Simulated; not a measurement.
# ZrS: a line through a two-coordinate scan, part 2 of 2

Aim: follow the energy of ZrS (Fm-3m, No. 225; 2 atoms in the cell) along one coordinate, length along [111] over the lengths across it, with the other held at volume per atom = 15.56 Å³.

DFT LDA, scalar-relativistic, plane waves, PAW.

### 7 Variant: mp_grid.grid [24, 24, 24], dispersion d3bjatm, dr2_threshold 1.0e-05, ecutwfc left out

The COD entry's cell or inner coordinates are ideal or old and differ from later refinements, so a difference from it is no clean test against experiment.

Input file input.yaml:

```yaml
crystal:
  lattice:
    - [0.0, 2.4967958952, 2.4967958952]
    - [2.4967958952, 0.0, 2.4967958952]
    - [2.4967958952, 2.4967958952, 0.0]
  atoms:
    - { symbol: Zr, position: [0.0, 0.0, 0.0] }
    - { symbol: S, position: [0.5, 0.5, 0.5] }
kpoints:
  mp_grid: { grid: [24, 24, 24] }
hamiltonian:
  xc: lda
  pseudopotentials: { kind: paw, paw: { folder: soft_1 } }
  dispersion: d3bjatm
scf:
  occupations: { method: gaussian, width: 0.15 }
  convergence: { dr2_threshold: 1.0e-05 }
output:
  forces: true
  eigenvalues: true
  stress: true
```

Run with:

```sh
$ dft run input.yaml --threads 1 --pin off --max-ram 2048MiB --backend cpu --events-out ev --progress --plain --runs-dir out
```

Standard output (excerpt; [...] marks lines left out):

```text
Warning: <dir> the record states the generating functional pbe (its physics header spells it `PBE`), which answers neither for hamiltonian.xc's functional nor for the lda family's — results may be inconsistent (PPs are generated against a specific XC)
[...]
Warning: the engine holds no damping parameters fitted to this dispersion correction and functional, so the run takes those fitted to pbe (hamiltonian.dispersion, under Limitations)
Warning: scf.convergence.dr2_threshold = 1e-5 eV is looser than this run's default, which is 1e-7 eV or tighter. The error in the forces grows as the threshold's square root, so leave the key out unless less accurate forces are enough
Warning: output.stress: scf.convergence.dr2_threshold = 1e-5 eV is looser than the 2e-10 eV advised for a printed stress (1e-10 eV for each atom of the cell: 2). What an SCF threshold leaves in a stress goes as its square root, and in the free energy as the threshold itself, and one [...]
Warning: RAYON_NUM_THREADS=1 ignored (pool sized by the plan → 1); use --threads N
[...]
Pseudopotentials: kind: paw
Pseudopotential: Zr, paw, valence charge 12, recommended cutoff 420 eV (normal), <dir>
Pseudopotential: S, paw, valence charge 6, recommended cutoff 420 eV (normal), <dir>
Functional definition: SPW92
[...]
Crystal: 2 atoms, lattice volume = 31.130 Å³
Basis set: ecut = 420 eV, 609 PW (Γ)
Bands: 13, of which v1, the nominal top of the filled ones, is band 9 counted from 1 (8 counted from 0)
Symmetry: 48 space group operations
Space group: Fm-3m (ITA 225), of the structure as read, at distance tolerance 3.1e-5 Å
k-points: 413 of 13824
[...]
SCF iter   1: F=—  HF=-4951.238302 eV  |F-HF|=—  |Δ(HF+E_count)|=         —  Δρ=2.61e-2  dr2=2.42e-1  ethr=3.10e-3  ⟨swp⟩=6.0  Hψ=74586  notcnv=0  defer=6
[...]
SCF iter   6: F=-4951.162226 eV  HF=-4951.162226 eV  |F-HF|=1.79e-9  |Δ(HF+E_count)|=   3.97e-7  Δρ=6.27e-6  dr2=6.74e-9  ethr=6.12e-9  ⟨swp⟩=7.1  Hψ=36830  notcnv=0
[...]
SCF converged after 6 iterations
Free energy (F): -4951.162226 eV
[...]
E sigma→0 (E₀):  -4951.156259 eV
Entropy (-TS):   -0.011934 eV (-5.967 meV/atom)
Fermi energy:    16.879847 eV
[...]
--- Forces (eV/Å), atoms counted from 1 ---
  atom   1  Zr    -0.00000000     0.00000000    -0.00000000
  atom   2  S      0.00000000    -0.00000000    -0.00000000
[...]
--- Stress (GPa, compression-positive) ---
       10.398271      -0.000000       0.000000
       -0.000000      10.398271      -0.000000
       -0.000000       0.000000      10.398271
  P = ⅓ Tr σ = 10.3983 GPa (103.983 kbar)
--- Band table (eV; the first three rows and the last of 413) ---
  k-point 0: bands = ["-32.6194", "-10.6442", "-10.6442", "-10.6442", "0.4420", "13.4153", "13.4153", "13.4153", "15.1648", "15.1648", "15.1648", "16.0022", "16.0022", "20.0607", "24.1301", "30.5131", "30.5131"]
[...]
```

Run time: 17 s. Hardware: 1 thread of Intel Xeon Platinum 8259CL at 2.50GHz (Skylake/Cascade Lake), shared host; peak memory 0.5 GiB.

```
    run     ending                                     energy change  pressure (GPa)  gap (eV)  force (eV/Å)  cycles   time
 step 6  converged                                                 0            15.6      0.00          0.00       7  6.4 s
variant  converged  -533.4 meV/atom (offset of the dispersion model)            10.4      0.00          0.00       6   17 s
```

Changing the k-point mesh, dispersion term and convergence setting moves the energy by -533.4 meV/atom, and the pressure goes from 15.6 to 10.4 GPa. Cost: 6 SCF cycles against 7, 17 s against 6.4 s.

### 8 Grid point (15.56 Å³, 1.095)

Input file input.yaml:

```yaml
crystal:
  lattice:
    - [0.1538887909, 2.5760628341, 2.5760628341]
    - [2.5760628341, 0.1538887909, 2.5760628341]
    - [2.5760628341, 2.5760628341, 0.1538887909]
  atoms:
    - { symbol: Zr, position: [0.0, 0.0, 0.0] }
    - { symbol: S, position: [0.5, 0.5, 0.5] }
basis:
  ecutwfc: 420
kpoints:
  mp_grid: { grid: [16, 16, 16] }
hamiltonian:
  xc: lda
  pseudopotentials: { kind: paw, paw: { folder: soft_1 } }
scf:
  occupations: { method: gaussian, width: 0.15 }
output:
  forces: true
  stress: true
  eigenvalues: true
```

Run with:

```sh
$ dft run input.yaml --threads 1 --pin off --max-ram 2048MiB --backend cpu --events-out ev --progress --plain --runs-dir out
```

Standard output (excerpt; [...] marks lines left out):

```text
Warning: <dir> the record states the generating functional pbe (its physics header spells it `PBE`), which answers neither for hamiltonian.xc's functional nor for the lda family's — results may be inconsistent (PPs are generated against a specific XC)
[...]
Warning: RAYON_NUM_THREADS=1 ignored (pool sized by the plan → 1); use --threads N
[...]
[... 4 set-up lines as earlier in the session ...]
[...]
Crystal: 2 atoms, lattice volume = 31.130 Å³
Basis set: ecut = 420 eV, 593 PW (Γ)
Bands: 13, of which v1, the nominal top of the filled ones, is band 9 counted from 1 (8 counted from 0)
[... 2 set-up lines as earlier in the session ...]
k-points: 417 of 4096
[...]
SCF iter   1: F=—  HF=-4950.150675 eV  |F-HF|=—  |Δ(HF+E_count)|=         —  Δρ=2.72e-2  dr2=2.88e-1  ethr=3.10e-3  ⟨swp⟩=6.0  Hψ=75362  notcnv=0  defer=9
[...]
SCF iter   7: F=-4950.059070 eV  HF=-4950.059070 eV  |F-HF|=9.55e-11  |Δ(HF+E_count)|=   9.07e-9  Δρ=2.05e-6  dr2=7.40e-10  ethr=3.22e-10  ⟨swp⟩=2.9  Hψ=23334  notcnv=0
[...]
SCF converged after 7 iterations
Free energy (F): -4950.059070 eV
[...]
E sigma→0 (E₀):  -4950.052414 eV
Entropy (-TS):   -0.013312 eV (-6.656 meV/atom)
Fermi energy:    16.847791 eV
[...]
--- Forces (eV/Å), atoms counted from 1 ---
  atom   1  Zr     0.00000000    -0.00000000     0.00000000
  atom   2  S      0.00000000    -0.00000000     0.00000000
[...]
--- Stress (GPa, compression-positive) ---
       15.665720      -1.899785      -1.899785
       -1.899785      15.665720      -1.899785
       -1.899785      -1.899785      15.665720
  P = ⅓ Tr σ = 15.6657 GPa (156.657 kbar)
--- Band table (eV; the first three rows and the last of 417) ---
  k-point 0: bands = ["-32.6279", "-10.7586", "-10.5868", "-10.5868", "0.4384", "13.0530", "13.6597", "13.6597", "14.4594", "15.5049", "15.5049", "16.1194", "16.1194", "20.1493", "24.2226", "30.2242", "30.3438"]
[...]
```

Run time: 21 s. Hardware: 1 thread of Intel Xeon Platinum 8259CL at 2.50GHz (Skylake/Cascade Lake), shared host; peak memory 0.51 GiB.

That is 79 meV/atom from the zero.

### 9 Grid point (15.56 Å³, 1.200)

Changes to input.yaml since step 8:

```diff
@@ -2,5 +2,5 @@
   lattice:
-    - [0.1538887909, 2.5760628341, 2.5760628341]
-    - [2.5760628341, 0.1538887909, 2.5760628341]
-    - [2.5760628341, 2.5760628341, 0.1538887909]
+    - [0.3126848459, 2.662520862, 2.662520862]
+    - [2.662520862, 0.3126848459, 2.662520862]
+    - [2.662520862, 2.662520862, 0.3126848459]
   atoms:
```

Run with:

```sh
$ dft run input.yaml --threads 1 --pin off --max-ram 2048MiB --backend cpu --events-out ev --progress --plain --runs-dir out
```

Standard output (excerpt; [...] marks lines left out):

```text
Warning: <dir> the record states the generating functional pbe (its physics header spells it `PBE`), which answers neither for hamiltonian.xc's functional nor for the lda family's — results may be inconsistent (PPs are generated against a specific XC)
[...]
Warning: RAYON_NUM_THREADS=1 ignored (pool sized by the plan → 1); use --threads N
[...]
[... 4 set-up lines as earlier in the session ...]
[...]
Crystal: 2 atoms, lattice volume = 31.130 Å³
Basis set: ecut = 420 eV, 605 PW (Γ)
Bands: 13, of which v1, the nominal top of the filled ones, is band 9 counted from 1 (8 counted from 0)
[... 2 set-up lines as earlier in the session ...]
k-points: 417 of 4096
[...]
SCF iter   1: F=—  HF=-4950.126569 eV  |F-HF|=—  |Δ(HF+E_count)|=         —  Δρ=3.09e-2  dr2=4.62e-1  ethr=3.10e-3  ⟨swp⟩=6.0  Hψ=75351  notcnv=0  defer=30
[...]
SCF iter   7: F=-4949.975864 eV  HF=-4949.975864 eV  |F-HF|=1.56e-9  |Δ(HF+E_count)|=   1.70e-8  Δρ=2.86e-6  dr2=2.67e-9  ethr=5.56e-10  ⟨swp⟩=9.9  Hψ=37790  notcnv=0
[...]
SCF converged after 7 iterations
Free energy (F): -4949.975864 eV
[...]
E sigma→0 (E₀):  -4949.968826 eV
Entropy (-TS):   -0.014075 eV (-7.038 meV/atom)
Fermi energy:    16.757826 eV
[...]
--- Forces (eV/Å), atoms counted from 1 ---
  atom   1  Zr     0.00000000     0.00000000     0.00000000
  atom   2  S      0.00000000     0.00000000     0.00000000
[...]
--- Stress (GPa, compression-positive) ---
       15.897603      -2.463910      -2.463910
       -2.463910      15.897603      -2.463910
       -2.463910      -2.463910      15.897603
  P = ⅓ Tr σ = 15.8976 GPa (158.976 kbar)
--- Band table (eV; the first three rows and the last of 417) ---
  k-point 0: bands = ["-32.6428", "-10.8700", "-10.5125", "-10.5125", "0.4228", "12.7068", "13.8675", "14.0280", "14.0280", "15.7537", "15.7537", "16.4858", "16.4858", "20.3904", "24.4540", "29.5197", "29.8804"]
[...]
```

It took 25 s on 1 thread of Intel Xeon Platinum 8259CL at 2.50GHz (Skylake/Cascade Lake), shared host; peak memory 0.51 GiB.

On the map this point reads 121 meV/atom.

### 10 The same system, input altered

Changes to input.yaml since step 9:

```diff
@@ -17,5 +17,7 @@
   occupations: { method: gaussian, width: 0.15 }
+  mixing: { algorithm: broyden, beta: 1.0, ndim: 1, preconditioner: none }
+  max_iter: 60
 output:
   forces: true
+  eigenvalues: true
   stress: true
-  eigenvalues: true
```

Run with:

```sh
$ dft run input.yaml --threads 1 --pin off --max-ram 2048MiB --backend cpu --events-out ev --progress --plain --runs-dir out
```

Standard output (excerpt; [...] marks lines left out):

```text
Warning: <dir> the record states the generating functional pbe (its physics header spells it `PBE`), which answers neither for hamiltonian.xc's functional nor for the lda family's — results may be inconsistent (PPs are generated against a specific XC)
[...]
Warning: RAYON_NUM_THREADS=1 ignored (pool sized by the plan → 1); use --threads N
[...]
[... 4 set-up lines as earlier in the session ...]
[...]
Crystal: 2 atoms, lattice volume = 31.130 Å³
Basis set: ecut = 420 eV, 605 PW (Γ)
Bands: 13, of which v1, the nominal top of the filled ones, is band 9 counted from 1 (8 counted from 0)
[... 2 set-up lines as earlier in the session ...]
k-points: 417 of 4096
[...]
SCF iter  11: F=-4949.975864 eV  HF=-4949.975864 eV  |F-HF|=4.55e-8  |Δ(HF+E_count)|=   8.93e-7  Δρ=1.05e-5  dr2=5.80e-8  ethr=5.56e-10  ⟨swp⟩=9.0  Hψ=39402  notcnv=0
[...]
SCF converged after 11 iterations
Stability not checked: this state was not tested for a lower state beside it, because the mixer in use, unlike msr1, does not test its closes by its own steps (another_mixer; see scf.mixing.algorithm and scf.lower_state_search)
Free energy (F): -4949.975864 eV
[...]
E sigma→0 (E₀):  -4949.968826 eV
Entropy (-TS):   -0.014076 eV (-7.038 meV/atom)
Fermi energy:    16.757869 eV
[...]
--- Forces (eV/Å), atoms counted from 1 ---
  atom   1  Zr    -0.00000000     0.00000000     0.00000000
  atom   2  S      0.00000000     0.00000000    -0.00000000
[...]
--- Stress (GPa, compression-positive) ---
       15.897384      -2.464713      -2.464713
       -2.464713      15.897384      -2.464713
       -2.464713      -2.464713      15.897384
  P = ⅓ Tr σ = 15.8974 GPa (158.974 kbar)
--- Band table (eV; the first three rows and the last of 417) ---
  k-point 0: bands = ["-32.6427", "-10.8701", "-10.5124", "-10.5124", "0.4228", "12.7068", "13.8675", "14.0279", "14.0279", "15.7538", "15.7538", "16.4857", "16.4857", "20.3904", "24.4541", "29.5197", "29.8804"]
[...]
```

Run time: 20 s. Hardware: 1 thread of Intel Xeon Platinum 8259CL at 2.50GHz (Skylake/Cascade Lake), shared host; peak memory 0.5 GiB.

### 11 A look at that input

The program finished normally, with warnings (pseudo functional mismatch). Its log warns: «<dir> the record states the generating functional pbe (its physics header spells it `PBE`) ...»

In the input, scf.mixing.algorithm is broyden; scf.mixing.beta is 1.0; scf.mixing.ndim is 1; scf.mixing.preconditioner is none. What could go wrong: mixing too aggressive. No harm here: the energy lies within 1 meV an atom of the sound run's. Several mixing settings were changed at once, so this run can't tell how much each is to blame.

To undo it: delete scf.mixing.algorithm, scf.mixing.beta, scf.mixing.ndim and scf.mixing.preconditioner (the default then holds).

```
    run     ending  energy change  pressure (GPa)  gap (eV)  force (eV/Å)  cycles  time
 step 9  converged              0            15.9      0.00          0.00       7  25 s
altered  converged   0.0 meV/atom            15.9      0.00          0.00      11  20 s
```

Same state: the changed mixing leaves the energy within 0.5 meV/atom. Cost: 11 SCF cycles against 7.

### 12 What came out

The summary covers parts 1 to 2.

```
length along [111] over the lengths across it, relative to the cubic cell  step  energy (meV/atom)  slope (meV/atom per unit)  pressure (GPa)
                                                                    0.834     3                130                       −798           15.28
                                                                    0.913     4                 79                       −425           15.56
                                                                    1.000     6                 61                          0           15.57
                                                                    1.095     8                 79                        337           15.67
                                                                    1.200     9                121                        399           15.90
```

Energies count from the relaxed crystal. Slopes come from the forces (and the stress, where the cell changes), not from differences of energies.

```
                                                                                                                                  run                                                   outcome
step 5, run with hubbard.sites [{species: Zr, l: d, u_eff: 1.0}], hubbard.double_counting fll, occupations.width 0.2 (against step 4)  +560.8 meV/atom; the pressure goes from 15.6 to 16.7 GPa
             step 7, run with mp_grid.grid [24, 24, 24], dispersion d3bjatm, dr2_threshold 1.0e-05, ecutwfc left out (against step 6)  -533.4 meV/atom; the pressure goes from 15.6 to 10.4 GPa
                     step 10, run with mixing.algorithm broyden, mixing.beta 1.0, mixing.ndim 1, preconditioner none (against step 9)                                  converged, 11 SCF cycles
```

**Reading.** The lowest point of the line is at 1.000, 61 meV/atom from the zero. Energies and slopes round the minimum, fitted together, put the minimum at 1.0000, with a curvature of about 4700 meV/atom per (unit)². The highest point computed, at 0.834, lies 69 meV/atom above the lowest. This is one cut through a surface in two coordinates; the map's lowest point lies off it.
